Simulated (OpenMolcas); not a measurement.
# Pd⁵⁺: CASSCF terms and fine-structure levels

Aim: the low terms and levels of Pd⁵⁺, with their order and spacing.

The numbers are computed with OpenMolcas 26.06 (state-averaged CASSCF, spin-orbit coupling by RASSI with atomic mean-field integrals), except any that are marked as measured or tabulated.

## Step 1: The system

```
Species                           : Pd⁵⁺ (palladium, Z = 46, 41 electrons)
Basis                             : ANO-R0 [5s3p2d], 24 functions
Scalar Hamiltonian                : X2C, finite nucleus
Inactive shells                   : 1s 2s 2p 3s 3p 3d 4s 4p
Active space                      : 5 electrons in 5 orbitals (4d)
Some configurations of this space : 4d5
Orbitals                          : optimised for each spin and parity, averaged over all roots
```

Outer shells as boxes (Hund's rule):

4d5
```
4d [↑ ][↑ ][↑ ][↑ ][↑ ]
```

The work runs as a chain of OpenMolcas steps in one folder; each step below is one input file. Labels, J, g values, rates, χT and fits are worked out afterwards by a script from the matrices that RASSI stores.

## Step 2: One- and two-electron integrals

Input file a.inp:

```
&GATEWAY
Coord
1

Pd 0.0 0.0 0.0
Basis=ANO-R0
Group=XYZ
NoMove
AngMom=0.0 0.0 0.0
AMFI
&SEWARD
```

Run with:

```sh
$ OMP_NUM_THREADS=1 MOLCAS_MEM=2252 MOLCAS_PROJECT=a pymolcas a.inp > a.log
```

Output:

```text
Basis set label: PD.ANO-R...5S3P2D.

      Electronic valence basis set:
      ------------------
      Associated Effective Charge  46.000000 au
      Associated Actual Charge     46.000000 au
      Nuclear Model: Finite nucleus - Gaussian distribution
        Gaussian exponent, Xi/bohr**(-2):  2.05009E+08

      Shell  nPrim  nBasis  Cartesian Spherical Contaminant
         s      22       5        X
         p      16       3        X
         d      12       2                 X
                  Relativistic X2C integrals
                  Atomic mean-field integrals
```

## Step 3: Reference wave functions, sextets of even parity, 1 root

Input file a.inp:

```
&RASSCF
FileOrb=start.orb
Symmetry=1
Spin=6
nActEl=5 0 0
Inactive=9 9
Ras2=5 0
CIRoot=1 1 1
SDav=1
CIMx=300
Iter=120 100
PrWF=0.3
OrbListing=Nothing
MaxOrb=0
Atom
>>> COPY $Project.JobIph JOB001
```

start.orb holds the contracted functions of the basis, ordered by shell, or the orbitals of the step before.

Output:

```text
Wave function specifications:
      -----------------------------

      Number of closed shell electrons          36
      Number of electrons in active shells       5
      Max number of holes in RAS1 space          0
      Max nr of electrons in RAS3 space          0
      Number of inactive orbitals               18
      Number of active orbitals                  5
      Number of secondary orbitals               1
      Spin quantum number                      2.5
      State symmetry                             1
Orbital specifications:
      -----------------------

      Symmetry species                           1   2
                                                ag  au
      Frozen orbitals                            0   0
      Inactive orbitals                          9   9
      Active orbitals                            5   0
      RAS1 orbitals                              0   0
      RAS2 orbitals                              5   0
      RAS3 orbitals                              0   0
      Secondary orbitals                         1   0
      Deleted orbitals                           0   0
      Number of basis functions                 15   9
      Number of CSFs                             1
      Number of root(s) required                 1
      Iter CI   SX   CI       RASSCF       Energy    max ROT     max BLB   max BLB  Level Ln srch  Step   QN
          iter iter root      energy       change     param      element    value   shift minimum  type update
 Nr of preliminary CI iterations:   1
      Total energies have been shifted. Add                -5000.00 au
        1   1    6    1   -35.85482815    0.00E+00   2.99E-02    9  15 1  3.36E-01*  0.00   0.00    SX    NO
        2   1    4    1   -35.86799522   -1.32E-02* -1.72E-03    9  15 1  1.93E-02*  0.00   0.00    SX    NO
        3   1    3    1   -35.86803047   -3.53E-05* -1.02E-04    9  15 1  1.14E-03*  0.00   0.00    SX    NO
        4   1    3    1   -35.86803060   -1.25E-07* -6.11E-06    9  15 1  6.85E-05   0.00   0.00    SX    NO
        5   1    2    1   -35.86803060   -4.48E-10  -3.90E-07    9  15 1  4.11E-06   0.00   1.06    QN   YES
      Convergence after  5 iterations
        6   1    2    1   -35.86803060   -2.73E-12  -3.90E-07    2  15 1  1.47E-07   0.00   1.06    QN   YES
      Natural orbitals and occupation numbers for root  1
      sym 1:   1.000000   1.000000   1.000000   1.000000   1.000000
::    RASSCF root number  1 Total energy:  -5035.86803060
```

## Step 4: Reference wave functions, quartets of even parity, 24 roots

Input file a.inp:

```
&RASSCF
FileOrb=start.orb
Symmetry=1
Spin=4
nActEl=5 0 0
Inactive=9 9
Ras2=5 0
CIRoot=24 24 1
SDav=24
CIMx=300
Iter=120 100
PrWF=0.3
OrbListing=Nothing
MaxOrb=0
Atom
>>> COPY $Project.JobIph JOB002
```

Run with:

```sh
$ OMP_NUM_THREADS=1 MOLCAS_MEM=2252 MOLCAS_PROJECT=a pymolcas a.inp > a.log
```

Output:

```text
Wave function specifications:
      -----------------------------

      Number of closed shell electrons          36
      Number of electrons in active shells       5
      Max number of holes in RAS1 space          0
      Max nr of electrons in RAS3 space          0
      Number of inactive orbitals               18
      Number of active orbitals                  5
      Number of secondary orbitals               1
      Spin quantum number                      1.5
      State symmetry                             1
Orbital specifications:
      -----------------------

      Symmetry species                           1   2
                                                ag  au
      Frozen orbitals                            0   0
      Inactive orbitals                          9   9
      Active orbitals                            5   0
      RAS1 orbitals                              0   0
      RAS2 orbitals                              5   0
      RAS3 orbitals                              0   0
      Secondary orbitals                         1   0
      Deleted orbitals                           0   0
      Number of basis functions                 15   9
      Number of CSFs                            24
      Number of root(s) required                24
      Iter CI   SX   CI       RASSCF       Energy    max ROT     max BLB   max BLB  Level Ln srch  Step   QN
          iter iter root      energy       change     param      element    value   shift minimum  type update
 Nr of preliminary CI iterations:   1
      Total energies have been shifted. Add                -5000.00 au
        1   1    2    0   -35.71969020    0.00E+00   4.26E-04    8  14 1 -6.05E-03*  0.00   0.00    SX    NO
        2   1    2    0   -35.71970331   -1.31E-05* -6.41E-06    8  14 1 -9.11E-05   0.00   0.00    SX    NO
        3   1    2    0   -35.71970331   -3.45E-09  -4.04E-07    9  15 1  4.53E-06   0.00   0.00    SX    NO
        4   1    2    0   -35.71970331    0.00E+00  -2.54E-08    9  15 1  2.85E-07   0.00   0.00    SX    NO
      Convergence after  4 iterations
        5   1    2    0   -35.71970331   -2.73E-12  -2.54E-08    9  15 1  1.73E-08   0.00   0.00    SX    NO
      Natural orbitals and occupation numbers for root  1
      sym 1:   1.000000   1.000000   1.000000   1.000000   1.000000
      Natural orbitals and occupation numbers for root  2
      sym 1:   1.000000   1.000000   1.000000   1.000000   1.000000
      Natural orbitals and occupation numbers for root  3
      sym 1:   1.000000   1.000000   1.000000   1.000000   1.000000
::    RASSCF root number  1 Total energy:  -5035.75078958
::    RASSCF root number  2 Total energy:  -5035.75078958
::    RASSCF root number  3 Total energy:  -5035.75078958
::    RASSCF root number  4 Total energy:  -5035.75078958
::    RASSCF root number  5 Total energy:  -5035.75078958
::    RASSCF root number  6 Total energy:  -5035.75078958
::    RASSCF root number  7 Total energy:  -5035.75078958
::    RASSCF root number  8 Total energy:  -5035.75078958
::    RASSCF root number  9 Total energy:  -5035.75078958
::    RASSCF root number 10 Total energy:  -5035.73161430
::    RASSCF root number 11 Total energy:  -5035.73161430
::    RASSCF root number 12 Total energy:  -5035.73161430
::    RASSCF root number 13 Total energy:  -5035.72307369
::    RASSCF root number 14 Total energy:  -5035.72307369
::    RASSCF root number 15 Total energy:  -5035.72307369
::    RASSCF root number 16 Total energy:  -5035.72307369
::    RASSCF root number 17 Total energy:  -5035.72307369
::    RASSCF root number 18 Total energy:  -5035.67222312
::    RASSCF root number 19 Total energy:  -5035.67222312
::    RASSCF root number 20 Total energy:  -5035.67222312
::    RASSCF root number 21 Total energy:  -5035.67222312
::    RASSCF root number 22 Total energy:  -5035.67222312
::    RASSCF root number 23 Total energy:  -5035.67222312
::    RASSCF root number 24 Total energy:  -5035.67222312
```

## Step 5: Reference wave functions, doublets of even parity, 75 roots

Input file a.inp:

```
&RASSCF
FileOrb=start.orb
Symmetry=1
Spin=2
nActEl=5 0 0
Inactive=9 9
Ras2=5 0
CIRoot=75 75 1
SDav=75
CIMx=300
Iter=120 100
PrWF=0.3
OrbListing=Nothing
MaxOrb=0
Atom
>>> COPY $Project.JobIph JOB003
```

Run with:

```sh
$ OMP_NUM_THREADS=1 MOLCAS_MEM=2252 MOLCAS_PROJECT=a pymolcas a.inp > a.log
```

Output:

```text
Wave function specifications:
      -----------------------------

      Number of closed shell electrons          36
      Number of electrons in active shells       5
      Max number of holes in RAS1 space          0
      Max nr of electrons in RAS3 space          0
      Number of inactive orbitals               18
      Number of active orbitals                  5
      Number of secondary orbitals               1
      Spin quantum number                      0.5
      State symmetry                             1
Orbital specifications:
      -----------------------

      Symmetry species                           1   2
                                                ag  au
      Frozen orbitals                            0   0
      Inactive orbitals                          9   9
      Active orbitals                            5   0
      RAS1 orbitals                              0   0
      RAS2 orbitals                              5   0
      RAS3 orbitals                              0   0
      Secondary orbitals                         1   0
      Deleted orbitals                           0   0
      Number of basis functions                 15   9
      Number of CSFs                            75
      Number of root(s) required                75
      Iter CI   SX   CI       RASSCF       Energy    max ROT     max BLB   max BLB  Level Ln srch  Step   QN
          iter iter root      energy       change     param      element    value   shift minimum  type update
 Nr of preliminary CI iterations:   1
      Total energies have been shifted. Add                -5000.00 au
        1   1    2    0   -35.63071481    0.00E+00   2.46E-04    8  14 1 -3.50E-03*  0.00   0.00    SX    NO
        2   1    2    0   -35.63071954   -4.73E-06*  3.82E-06    8  14 1 -5.43E-05   0.00   0.00    SX    NO
        3   1    2    0   -35.63071954   -1.32E-09  -2.45E-07    9  15 1  2.75E-06   0.00   0.00    SX    NO
        4   1    2    0   -35.63071954    1.82E-12  -1.55E-08    9  15 1  1.73E-07   0.00   0.00    SX    NO
      Convergence after  4 iterations
        5   1    2    0   -35.63071954    0.00E+00  -1.55E-08    9  15 1  1.05E-08   0.00   0.00    SX    NO
      Natural orbitals and occupation numbers for root  1
      sym 1:   1.000000   1.000000   1.000000   1.000000   1.000000
      Natural orbitals and occupation numbers for root  2
      sym 1:   1.000000   1.000000   1.000000   1.000000   1.000000
      Natural orbitals and occupation numbers for root  3
      sym 1:   1.000000   1.000000   1.000000   1.000000   1.000000
::    RASSCF root number  1 Total energy:  -5035.70024735
::    RASSCF root number  2 Total energy:  -5035.70024735
::    RASSCF root number  3 Total energy:  -5035.70024735
::    RASSCF root number  4 Total energy:  -5035.70024735
::    RASSCF root number  5 Total energy:  -5035.70024735
::    RASSCF root number  6 Total energy:  -5035.70024735
::    RASSCF root number  7 Total energy:  -5035.70024735
::    RASSCF root number  8 Total energy:  -5035.70024735
::    RASSCF root number  9 Total energy:  -5035.70024735
::    RASSCF root number 10 Total energy:  -5035.70024735
::    RASSCF root number 11 Total energy:  -5035.70024735
::    RASSCF root number 12 Total energy:  -5035.70024735
::    RASSCF root number 13 Total energy:  -5035.70024735
::    RASSCF root number 14 Total energy:  -5035.67691075
::    RASSCF root number 15 Total energy:  -5035.67691075
::    RASSCF root number 16 Total energy:  -5035.67691075
::    RASSCF root number 17 Total energy:  -5035.67691075
::    RASSCF root number 18 Total energy:  -5035.67691075
::    RASSCF root number 19 Total energy:  -5035.67315621
::    RASSCF root number 20 Total energy:  -5035.67315621
::    RASSCF root number 21 Total energy:  -5035.67315621
::    RASSCF root number 22 Total energy:  -5035.67315621
::    RASSCF root number 23 Total energy:  -5035.67315621
::    RASSCF root number 24 Total energy:  -5035.67315621
::    RASSCF root number 25 Total energy:  -5035.67315621
::    RASSCF root number 26 Total energy:  -5035.66127920
::    RASSCF root number 27 Total energy:  -5035.66127920
::    RASSCF root number 28 Total energy:  -5035.66127920
::    RASSCF root number 29 Total energy:  -5035.66127920
::    RASSCF root number 30 Total energy:  -5035.66127920
```

(Continued in part 2 of 2.)

The OpenMolcas run behind this took 23 s on one thread of Intel Xeon Platinum 8488C (Sapphire Rapids). The host was shared with other jobs.
